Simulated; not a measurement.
# BGeNH (quartet): inputs that go wrong

3 inputs are run for BGeNH (quartet) as typed; the log has to tell whether the result can be used and what must change.

Program: an electronic-structure code, Gaussian basis. Level of theory: the settings change from run to run. These are calculated values, not measurements.

22 further runs of the same task are left out: 6 that didn't finish, 16 set aside as unsound or not needed.

### Step 1. The system

The geometry is a PBE0/def2-TZVP stationary point (not a proven minimum) of the parent state, kept for this charge and spin. No spin-orbit coupling is included. 

4 atoms, charge 0, spin multiplicity 4.

Atoms are counted from 1 here; the program's logs count them from 0.

Bond lengths: B1–Ge2 1.930 Å, B1–H4 1.185 Å, Ge2–N3 1.703 Å. Angles: Ge2–B1–H4 141.1°, B1–Ge2–N3 148.6°.

As a file:

```
B     0.0000   -0.4150    1.8534
Ge    0.0000    0.1234    0.0002
N     0.0000   -0.3229   -1.6435
H     0.0000    0.0423    2.9467
```

### Step 2. Try 1

in.yaml reads:

```yaml
crystal:
  periodic: [false, false, false]
  atoms:
    - {symbol: B, position_ang: [0.000000, -0.414955, 1.853398]}
    - {symbol: Ge, position_ang: [0.000000, 0.123435, 0.000170]}
    - {symbol: N, position_ang: [0.000000, -0.322903, -1.643461]}
    - {symbol: H, position_ang: [0.000000, 0.042257, 2.946652]}
basis:
  gaussian: {orbitals: STO-3G}
magnetization: {spin_polarized: false, initial_magnetization: 3}
correlation: {method: fic_mrcisd_q, electrons: all, active_space: {window: {electrons: 5, orbitals: 5}, states: [{multiplicity: 4, weights: [1, 1]}], root: 5}}
```

Started as:

```
$ dft run in.yaml --threads 1 --pin off --events-out ev --progress --plain --max-ram 2393MiB
```

Output:

```text
Error: the active space averages no state 5, counted from zero
```

Run time: 0.03 s. Hardware: 1 thread of Arm Neoverse V2, shared host.

**Diagnosis.** The run was refused. The root asked for lies beyond the states averaged. To mend it, average more states or name a lower root.

### Step 3. Try 2

in.yaml reads:

```yaml
crystal:
  periodic: [false, false, false]
  atoms:
    - {symbol: B, position_ang: [0.000000, -0.414955, 1.853398]}
    - {symbol: Ge, position_ang: [0.000000, 0.123435, 0.000170]}
    - {symbol: N, position_ang: [0.000000, -0.322903, -1.643461]}
    - {symbol: H, position_ang: [0.000000, 0.042257, 2.946652]}
basis:
  gaussian: {orbitals: cc-pVDZ}
magnetization: {spin_polarized: false, initial_magnetization: 3}
correlation: {active_space: {ras: {orbitals: [5, 3, 36], electrons: 13, max_holes: 2, max_particles: 2}, fixed_orbitals: true}}
accuracy: high
scf: {max_iter: 3}
output: {forces: true}
```

The command is unchanged.

Output:

```text
Error: invalid value for `basis.gaussian`: such a run doesn't read scf.max_iter; remove what it names
```

Wall time 0.03 s (1 thread of Arm Neoverse V2, shared host).

What is wrong: The run was refused. The input holds a key that the program doesn't read here. Cure: remove it or spell it as the reference does.

### Step 4. Try 3

in.yaml reads:

```yaml
crystal:
  periodic: [false, false, false]
  atoms:
    - {symbol: B, position_ang: [0.000000, -0.219594, 0.980818]}
    - {symbol: Ge, position_ang: [0.000000, 0.065322, 0.000090]}
    - {symbol: N, position_ang: [0.000000, -0.170880, -0.869720]}
    - {symbol: H, position_ang: [0.000000, 0.022362, 1.559368]}
basis:
  gaussian: {orbitals: 6-31G}
magnetization: {spin_polarized: false, initial_magnetization: 3}
correlation: {method: sc_nevpt2, electrons: valence, active_space: {window: {electrons: 3, orbitals: 9}}}
```

Launched as before.

Output:

```text
Functional definition: HF
  name "HF"
  cite "Fock, Z. Phys. 61, 126 (1930) doi:10.1007/BF01340294"
  parent pbe
  exchange = exact_x
  correlation = 0
549 factors; integrals over basis functions are off by at most 1.7e-4 eV
mean field evaluation 1: about -58508.6261 eV, gradient 3.8e1 eV
mean field evaluation 2: about -58509.1949 eV, gradient 3.8e1 eV
mean field evaluation 4: about -58512.3065 eV, gradient 6.8e0 eV
mean field evaluation 8: about -58512.5149 eV, gradient 8.3e-1 eV
mean field evaluation 16: about -58512.5277 eV, gradient 2.6e-6 eV
mean field -58512.52767990 eV, -2150.2957310208 hartree, gradient 2.7e-6 eV, S^2 3.750000; 0 other end points of the search recorded, 0 dependent functions left out
reference -58512.52767990 eV, -2150.2957310208 hartree; 24, 21 occupied and 25, 28 virtual orbitals, 549 factors
state -58512.74039208 eV, -2150.3035480489 hartree
state -58512.74039208 eV, -2150.3035480489 hartree; corrected -58522.20855924 eV, -2150.6514967744 hartree
Total energy: -58522.20855924 eV, -2150.6514967744 hartree
```

Wall time 3.9 s (1 thread of Arm Neoverse V2, shared host).

Diagnosis: The run converged, which proves nothing about the input. The coordinates are scaled by the bohr-ångström factor. The shortest distance is 0.63 Å, against 1.19 Å in the geometry of step 1. Its energy belongs to another geometry. Fix: restore the coordinates in ångström.

### Step 5. Summary

```csv
try,level,ended,cause,time
1,"MRCISD+Q(5,5)/STO-3G",refused,the root asked for lies beyond the states averaged,0.03 s
2,CISD/cc-pVDZ,refused,the input holds a key that the program doesn't read here,0.03 s
3,"NEVPT2(3,9)/6-31G",converged,the coordinates are scaled by the bohr-ångström factor,3.9 s
```

2 refused, 1 converged. The input that converges on a wrong geometry or spin is the dangerous one: no error points at it, so geometry and ⟨S²⟩ have to be checked.
